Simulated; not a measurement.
# MgGeH (quartet): PBE, BLYP, r2SCAN, B97M-V, PBE0, B3LYP, wB97M-V, B2PLYP over vertical spin and charge gaps, def2-QZVPP, part 2 of 3

Gaussian basis; def2-QZVPP, all electrons in the functionals, frozen cores in the correlation of double hybrids and RPA. Earlier steps stand in the parts before.

### Step 14. B97M-V, charge 0, quartet

File in.yaml:

```yaml
crystal:
  periodic: [false, false, false]
  atoms:
    - {symbol: Ge, position_ang: [0.000000, 0.000000, 2.267506]}
    - {symbol: Mg, position_ang: [0.000000, 0.000000, -0.285112]}
    - {symbol: H, position_ang: [0.000000, 0.000000, -1.982394]}
basis:
  gaussian: {orbitals: "def2-QZVPP.json"}
magnetization: {spin_polarized: true, initial_magnetization: 3}
hamiltonian: {xc: {name: B97M-V}}
```

Launch:

```sh
$ dft run in.yaml --threads 1 --pin off --events-out ev --progress --plain --max-ram 2393MiB
```

The log of the run (excerpt; [...] marks lines left out):

```text
Functional definition: B97M-V
  name "B97M-V"
  cite "Mardirossian & Head-Gordon, J. Chem. Phys. 142, 074111 (2015) doi:10.1063/1.4907719"
  cite "Becke, J. Chem. Phys. 107, 8554 (1997) doi:10.1063/1.475007"
  cite "Vydrov & Van Voorhis, J. Chem. Phys. 133, 244103 (2010) doi:10.1063/1.3521275"
  # Of w^i u^j: cxij and so on, Table III.
[...]
  gx(w, u) = cx00 + cx01*u + cx02*u^2 + (cx10 + cx11*u)*w
[...]
  gos(w, u) = cos00 + cos01*u + cos03*u^3 + cos10*w + cos32*w^3*u^2
[...]
      + integral(e_c_pw_mod_opposite_spin*gos(b97_w_opposite, b97_u_opposite)) + vv10(b, c)
939 factors; their error is unknown
[...]
mean field -61966.31957427 eV, -2277.2202420743 hartree, gradient 8.7e-5 eV, S^2 3.752827; 0 other end points of the search recorded, 0 dependent functions left out
reference -61966.31964686 eV, -2277.2202447422 hartree; 24, 21 occupied and 158, 161 virtual orbitals, 939 factors
Total energy: -61966.31964686 eV, -2277.2202447422 hartree
```

It took 16 s on 1 thread of Arm Neoverse V2, shared host; peak memory 0.34 GiB.

From the report: ⟨S²⟩ of the determinant 3.753 (pure quartet: 3.75).

### Step 15. B97M-V, charge 0, doublet

in.yaml, as its differences from that of step 14:

```diff
@@ -8,3 +8,3 @@
   gaussian: {orbitals: "def2-QZVPP.json"}
-magnetization: {spin_polarized: true, initial_magnetization: 3}
+magnetization: {spin_polarized: true, initial_magnetization: 1}
 hamiltonian: {xc: {name: B97M-V}}
```

The command is unchanged.

The log of the run (excerpt; [...] marks lines left out):

```text
Functional definition: B97M-V
  name "B97M-V"
  cite "Mardirossian & Head-Gordon, J. Chem. Phys. 142, 074111 (2015) doi:10.1063/1.4907719"
  cite "Becke, J. Chem. Phys. 107, 8554 (1997) doi:10.1063/1.475007"
  cite "Vydrov & Van Voorhis, J. Chem. Phys. 133, 244103 (2010) doi:10.1063/1.3521275"
  # Of w^i u^j: cxij and so on, Table III.
[...]
  gx(w, u) = cx00 + cx01*u + cx02*u^2 + (cx10 + cx11*u)*w
[...]
  gos(w, u) = cos00 + cos01*u + cos03*u^3 + cos10*w + cos32*w^3*u^2
[...]
      + integral(e_c_pw_mod_opposite_spin*gos(b97_w_opposite, b97_u_opposite)) + vv10(b, c)
939 factors; their error is unknown
[...]
mean field -61966.29372580 eV, -2277.2192921606 hartree, gradient 2.3e-5 eV, S^2 1.150706; 15 other end points of the search recorded, 0 dependent functions left out
reference -61966.29379268 eV, -2277.2192946187 hartree; 23, 22 occupied and 159, 160 virtual orbitals, 939 factors
Total energy: -61966.29379268 eV, -2277.2192946187 hartree
```

Run time: 1.9 min. Hardware: 1 thread of Arm Neoverse V2, shared host; peak memory 0.52 GiB.

From the report: ⟨S²⟩ of the determinant 1.151 (pure doublet: 0.75).

From charge 0, quartet: +2.5 kJ/mol.

### Step 16. B97M-V, charge 1, triplet

in.yaml, as its differences from that of step 15:

```diff
@@ -8,3 +8,4 @@
   gaussian: {orbitals: "def2-QZVPP.json"}
-magnetization: {spin_polarized: true, initial_magnetization: 1}
+total_charge: 1
+magnetization: {spin_polarized: true, initial_magnetization: 2}
 hamiltonian: {xc: {name: B97M-V}}
```

The command is unchanged.

The log of the run (excerpt; [...] marks lines left out):

```text
Functional definition: B97M-V
  name "B97M-V"
  cite "Mardirossian & Head-Gordon, J. Chem. Phys. 142, 074111 (2015) doi:10.1063/1.4907719"
  cite "Becke, J. Chem. Phys. 107, 8554 (1997) doi:10.1063/1.475007"
  cite "Vydrov & Van Voorhis, J. Chem. Phys. 133, 244103 (2010) doi:10.1063/1.3521275"
  # Of w^i u^j: cxij and so on, Table III.
[...]
  gx(w, u) = cx00 + cx01*u + cx02*u^2 + (cx10 + cx11*u)*w
[...]
  gos(w, u) = cos00 + cos01*u + cos03*u^3 + cos10*w + cos32*w^3*u^2
[...]
      + integral(e_c_pw_mod_opposite_spin*gos(b97_w_opposite, b97_u_opposite)) + vv10(b, c)
939 factors; their error is unknown
[...]
mean field -61958.79316874 eV, -2276.9436517727 hartree, gradient 4.6e-5 eV, S^2 2.004389; 8 other end points of the search recorded, 0 dependent functions left out
reference -61958.79323383 eV, -2276.9436541650 hartree; 23, 21 occupied and 159, 161 virtual orbitals, 939 factors
Total energy: -61958.79323383 eV, -2276.9436541650 hartree
```

Run time: 73 s. Hardware: 1 thread of Arm Neoverse V2, shared host; peak memory 0.52 GiB.

From the report: ⟨S²⟩ of the determinant 2.004 (pure triplet: 2.00).

From charge 0, quartet: +726.2 kJ/mol.

### Step 17. B97M-V, charge 1, quintet

in.yaml, as its differences from that of step 16:

```diff
@@ -9,3 +9,3 @@
 total_charge: 1
-magnetization: {spin_polarized: true, initial_magnetization: 2}
+magnetization: {spin_polarized: true, initial_magnetization: 4}
 hamiltonian: {xc: {name: B97M-V}}
```

Launched as before.

The log of the run (excerpt; [...] marks lines left out):

```text
Functional definition: B97M-V
  name "B97M-V"
  cite "Mardirossian & Head-Gordon, J. Chem. Phys. 142, 074111 (2015) doi:10.1063/1.4907719"
  cite "Becke, J. Chem. Phys. 107, 8554 (1997) doi:10.1063/1.475007"
  cite "Vydrov & Van Voorhis, J. Chem. Phys. 133, 244103 (2010) doi:10.1063/1.3521275"
  # Of w^i u^j: cxij and so on, Table III.
[...]
  gx(w, u) = cx00 + cx01*u + cx02*u^2 + (cx10 + cx11*u)*w
[...]
  gos(w, u) = cos00 + cos01*u + cos03*u^3 + cos10*w + cos32*w^3*u^2
[...]
      + integral(e_c_pw_mod_opposite_spin*gos(b97_w_opposite, b97_u_opposite)) + vv10(b, c)
939 factors; their error is unknown
[...]
mean field -61955.54721250 eV, -2276.8243650812 hartree, gradient 2.0e-5 eV, S^2 6.002111; 0 other end points of the search recorded, 0 dependent functions left out
reference -61955.54728705 eV, -2276.8243678208 hartree; 24, 20 occupied and 158, 162 virtual orbitals, 939 factors
Total energy: -61955.54728705 eV, -2276.8243678208 hartree
```

Run time: 32 s. Hardware: 1 thread of Arm Neoverse V2, shared host; peak memory 0.33 GiB.

From the report: ⟨S²⟩ of the determinant 6.002 (pure quintet: 6.00).

From charge 0, quartet: +1039.4 kJ/mol.

### Step 18. PBE0, charge 0, quartet

in.yaml, as its differences from that of step 17:

```diff
@@ -8,4 +8,4 @@
   gaussian: {orbitals: "def2-QZVPP.json"}
-total_charge: 1
-magnetization: {spin_polarized: true, initial_magnetization: 4}
-hamiltonian: {xc: {name: B97M-V}}
+magnetization: {spin_polarized: true, initial_magnetization: 3}
+hamiltonian: {xc: {name: PBE0}}
+output: {orbitals: {seedname: orbitals}}
```

The command is unchanged.

The log of the run (excerpt; [...] marks lines left out):

```text
Functional definition: PBE0
  name "PBE0"
  cite "Adamo & Barone, J. Chem. Phys. 110, 6158 (1999) doi:10.1063/1.478522"
  cite "Perdew, Burke & Ernzerhof, Phys. Rev. Lett. 77, 3865 (1996) doi:10.1103/PhysRevLett.77.3865"
  parent pbe
[...]
986 factors; their error is unknown
[...]
mean field -61968.19788664 eV, -2277.2892687810 hartree, gradient 3.1e-5 eV, S^2 3.752502; 0 other end points of the search recorded, 0 dependent functions left out
reference -61968.19792215 eV, -2277.2892700858 hartree; 24, 21 occupied and 158, 161 virtual orbitals, 986 factors
Total energy: -61968.19792215 eV, -2277.2892700858 hartree
```

It took 7.5 s on 1 thread of Arm Neoverse V2, shared host; peak memory 0.41 GiB.

From the report: ⟨S²⟩ of the determinant 3.753 (pure quartet: 3.75).

### Step 19. PBE0, charge 0, doublet

in.yaml, as its differences from that of step 18:

```diff
@@ -8,3 +8,3 @@
   gaussian: {orbitals: "def2-QZVPP.json"}
-magnetization: {spin_polarized: true, initial_magnetization: 3}
+magnetization: {spin_polarized: true, initial_magnetization: 1}
 hamiltonian: {xc: {name: PBE0}}
```

The command is unchanged.

The log of the run (excerpt; [...] marks lines left out):

```text
Functional definition: PBE0
  name "PBE0"
  cite "Adamo & Barone, J. Chem. Phys. 110, 6158 (1999) doi:10.1063/1.478522"
  cite "Perdew, Burke & Ernzerhof, Phys. Rev. Lett. 77, 3865 (1996) doi:10.1103/PhysRevLett.77.3865"
  parent pbe
[...]
986 factors; their error is unknown
[...]
mean field -61968.11154978 eV, -2277.2860959597 hartree, gradient 1.4e-5 eV, S^2 1.316509; 7 other end points of the search recorded, 0 dependent functions left out
reference -61968.11158308 eV, -2277.2860971836 hartree; 23, 22 occupied and 159, 160 virtual orbitals, 986 factors
Total energy: -61968.11158308 eV, -2277.2860971836 hartree
```

It took 24 s on 1 thread of Arm Neoverse V2, shared host; peak memory 0.46 GiB.

From the report: ⟨S²⟩ of the determinant 1.317 (pure doublet: 0.75). The determinant is far from a pure spin state, so its energy mixes those of several spin states (harmless only where they are near-degenerate, as at dissociation).

From charge 0, quartet: +8.3 kJ/mol.

### Step 20. PBE0, charge 1, triplet

in.yaml, as its differences from that of step 19:

```diff
@@ -8,3 +8,4 @@
   gaussian: {orbitals: "def2-QZVPP.json"}
-magnetization: {spin_polarized: true, initial_magnetization: 1}
+total_charge: 1
+magnetization: {spin_polarized: true, initial_magnetization: 2}
 hamiltonian: {xc: {name: PBE0}}
```

The command is unchanged.

The log of the run (excerpt; [...] marks lines left out):

```text
Functional definition: PBE0
  name "PBE0"
  cite "Adamo & Barone, J. Chem. Phys. 110, 6158 (1999) doi:10.1063/1.478522"
  cite "Perdew, Burke & Ernzerhof, Phys. Rev. Lett. 77, 3865 (1996) doi:10.1103/PhysRevLett.77.3865"
  parent pbe
[...]
986 factors; their error is unknown
[...]
mean field -61960.58437383 eV, -2277.0094773457 hartree, gradient 3.9e-5 eV, S^2 2.012012; 1 other end points of the search recorded, 0 dependent functions left out
reference -61960.58440717 eV, -2277.0094785709 hartree; 23, 21 occupied and 159, 161 virtual orbitals, 986 factors
Total energy: -61960.58440717 eV, -2277.0094785709 hartree
```

Wall time 9.5 s (1 thread of Arm Neoverse V2, shared host); peak memory 0.41 GiB.

From the report: ⟨S²⟩ of the determinant 2.012 (pure triplet: 2.00).

From charge 0, quartet: +734.6 kJ/mol.

### Step 21. PBE0, charge 1, quintet

in.yaml, as its differences from that of step 20:

```diff
@@ -9,3 +9,3 @@
 total_charge: 1
-magnetization: {spin_polarized: true, initial_magnetization: 2}
+magnetization: {spin_polarized: true, initial_magnetization: 4}
 hamiltonian: {xc: {name: PBE0}}
```

The command is unchanged.

The log of the run (excerpt; [...] marks lines left out):

```text
Functional definition: PBE0
  name "PBE0"
  cite "Adamo & Barone, J. Chem. Phys. 110, 6158 (1999) doi:10.1063/1.478522"
  cite "Perdew, Burke & Ernzerhof, Phys. Rev. Lett. 77, 3865 (1996) doi:10.1103/PhysRevLett.77.3865"
  parent pbe
[...]
986 factors; their error is unknown
[...]
mean field -61957.75963035 eV, -2276.9056699374 hartree, gradient 7.6e-5 eV, S^2 6.001725; 0 other end points of the search recorded, 0 dependent functions left out
reference -61957.75966356 eV, -2276.9056711579 hartree; 24, 20 occupied and 158, 162 virtual orbitals, 986 factors
Total energy: -61957.75966356 eV, -2276.9056711579 hartree
```

Wall time 7.5 s (1 thread of Arm Neoverse V2, shared host); peak memory 0.41 GiB.

From the report: ⟨S²⟩ of the determinant 6.002 (pure quintet: 6.00).

From charge 0, quartet: +1007.1 kJ/mol.

### Step 22. B3LYP, charge 0, quartet

in.yaml, as its differences from that of step 21:

```diff
@@ -8,5 +8,3 @@
   gaussian: {orbitals: "def2-QZVPP.json"}
-total_charge: 1
-magnetization: {spin_polarized: true, initial_magnetization: 4}
-hamiltonian: {xc: {name: PBE0}}
-output: {orbitals: {seedname: orbitals}}
+magnetization: {spin_polarized: true, initial_magnetization: 3}
+hamiltonian: {xc: {name: B3LYP}}
```

Same command.

The log of the run (excerpt; [...] marks lines left out):

```text
Functional definition: B3LYP
  name "B3LYP"
  cite "Stephens, Devlin, Chabalowski & Frisch, J. Phys. Chem. 98, 11623 (1994) doi:10.1021/j100096a001"
  cite "Becke, Phys. Rev. A 38, 3098 (1988) doi:10.1103/PhysRevA.38.3098"
  cite "Lee, Yang & Parr, Phys. Rev. B 37, 785 (1988) doi:10.1103/PhysRevB.37.785"
  cite "Vosko, Wilk & Nusair, Can. J. Phys. 58, 1200 (1980) doi:10.1139/p80-159"
[...]
986 factors; their error is unknown
[...]
mean field -61980.07417725 eV, -2277.7257144107 hartree, gradient 2.8e-5 eV, S^2 3.752555; 0 other end points of the search recorded, 0 dependent functions left out
reference -61980.07439698 eV, -2277.7257224856 hartree; 24, 21 occupied and 158, 161 virtual orbitals, 986 factors
Total energy: -61980.07439698 eV, -2277.7257224856 hartree
```

It took 9.5 s on 1 thread of Arm Neoverse V2, shared host; peak memory 0.41 GiB.

From the report: ⟨S²⟩ of the determinant 3.753 (pure quartet: 3.75).

### Step 23. B3LYP, charge 0, doublet

in.yaml, as its differences from that of step 22:

```diff
@@ -8,3 +8,3 @@
   gaussian: {orbitals: "def2-QZVPP.json"}
-magnetization: {spin_polarized: true, initial_magnetization: 3}
+magnetization: {spin_polarized: true, initial_magnetization: 1}
 hamiltonian: {xc: {name: B3LYP}}
```

The command is unchanged.

The log of the run (excerpt; [...] marks lines left out):

```text
Functional definition: B3LYP
  name "B3LYP"
  cite "Stephens, Devlin, Chabalowski & Frisch, J. Phys. Chem. 98, 11623 (1994) doi:10.1021/j100096a001"
  cite "Becke, Phys. Rev. A 38, 3098 (1988) doi:10.1103/PhysRevA.38.3098"
  cite "Lee, Yang & Parr, Phys. Rev. B 37, 785 (1988) doi:10.1103/PhysRevB.37.785"
  cite "Vosko, Wilk & Nusair, Can. J. Phys. 58, 1200 (1980) doi:10.1139/p80-159"
[...]
986 factors; their error is unknown
[...]
mean field -61980.16381968 eV, -2277.7290087094 hartree, gradient 3.2e-5 eV, S^2 1.180578; 13 other end points of the search recorded, 0 dependent functions left out
reference -61980.16403877 eV, -2277.7290167606 hartree; 23, 22 occupied and 159, 160 virtual orbitals, 986 factors
Total energy: -61980.16403877 eV, -2277.7290167606 hartree
```

Run time: 46 s. Hardware: 1 thread of Arm Neoverse V2, shared host; peak memory 0.48 GiB.

From the report: ⟨S²⟩ of the determinant 1.181 (pure doublet: 0.75).

From charge 0, quartet: -8.6 kJ/mol.

### Step 24. B3LYP, charge 1, triplet

in.yaml, as its differences from that of step 23:

```diff
@@ -8,3 +8,4 @@
   gaussian: {orbitals: "def2-QZVPP.json"}
-magnetization: {spin_polarized: true, initial_magnetization: 1}
+total_charge: 1
+magnetization: {spin_polarized: true, initial_magnetization: 2}
 hamiltonian: {xc: {name: B3LYP}}
```

Launched as before.

The log of the run (excerpt; [...] marks lines left out):

```text
Functional definition: B3LYP
  name "B3LYP"
  cite "Stephens, Devlin, Chabalowski & Frisch, J. Phys. Chem. 98, 11623 (1994) doi:10.1021/j100096a001"
  cite "Becke, Phys. Rev. A 38, 3098 (1988) doi:10.1103/PhysRevA.38.3098"
  cite "Lee, Yang & Parr, Phys. Rev. B 37, 785 (1988) doi:10.1103/PhysRevB.37.785"
  cite "Vosko, Wilk & Nusair, Can. J. Phys. 58, 1200 (1980) doi:10.1139/p80-159"
[...]
986 factors; their error is unknown
[...]
mean field -61972.60819405 eV, -2277.4513445886 hartree, gradient 2.3e-5 eV, S^2 2.011948; 2 other end points of the search recorded, 0 dependent functions left out
reference -61972.60841991 eV, -2277.4513528888 hartree; 23, 21 occupied and 159, 161 virtual orbitals, 986 factors
Total energy: -61972.60841991 eV, -2277.4513528888 hartree
```

It took 12 s on 1 thread of Arm Neoverse V2, shared host; peak memory 0.42 GiB.

From the report: ⟨S²⟩ of the determinant 2.012 (pure triplet: 2.00).

From charge 0, quartet: +720.4 kJ/mol.

### Step 25. B3LYP, charge 1, quintet

in.yaml, as its differences from that of step 24:

```diff
@@ -9,3 +9,3 @@
 total_charge: 1
-magnetization: {spin_polarized: true, initial_magnetization: 2}
+magnetization: {spin_polarized: true, initial_magnetization: 4}
 hamiltonian: {xc: {name: B3LYP}}
```

The command is unchanged.

The log of the run (excerpt; [...] marks lines left out):

```text
Functional definition: B3LYP
  name "B3LYP"
  cite "Stephens, Devlin, Chabalowski & Frisch, J. Phys. Chem. 98, 11623 (1994) doi:10.1021/j100096a001"
  cite "Becke, Phys. Rev. A 38, 3098 (1988) doi:10.1103/PhysRevA.38.3098"
  cite "Lee, Yang & Parr, Phys. Rev. B 37, 785 (1988) doi:10.1103/PhysRevB.37.785"
  cite "Vosko, Wilk & Nusair, Can. J. Phys. 58, 1200 (1980) doi:10.1139/p80-159"
[...]
986 factors; their error is unknown
[...]
mean field -61969.40458421 eV, -2277.3336140988 hartree, gradient 8.4e-5 eV, S^2 6.000951; 0 other end points of the search recorded, 0 dependent functions left out
reference -61969.40479205 eV, -2277.3336217367 hartree; 24, 20 occupied and 158, 162 virtual orbitals, 986 factors
Total energy: -61969.40479205 eV, -2277.3336217367 hartree
```

Run time: 10 s. Hardware: 1 thread of Arm Neoverse V2, shared host; peak memory 0.41 GiB.

From the report: ⟨S²⟩ of the determinant 6.001 (pure quintet: 6.00).

From charge 0, quartet: +1029.5 kJ/mol.

(Part 2 of 3 ends here.)
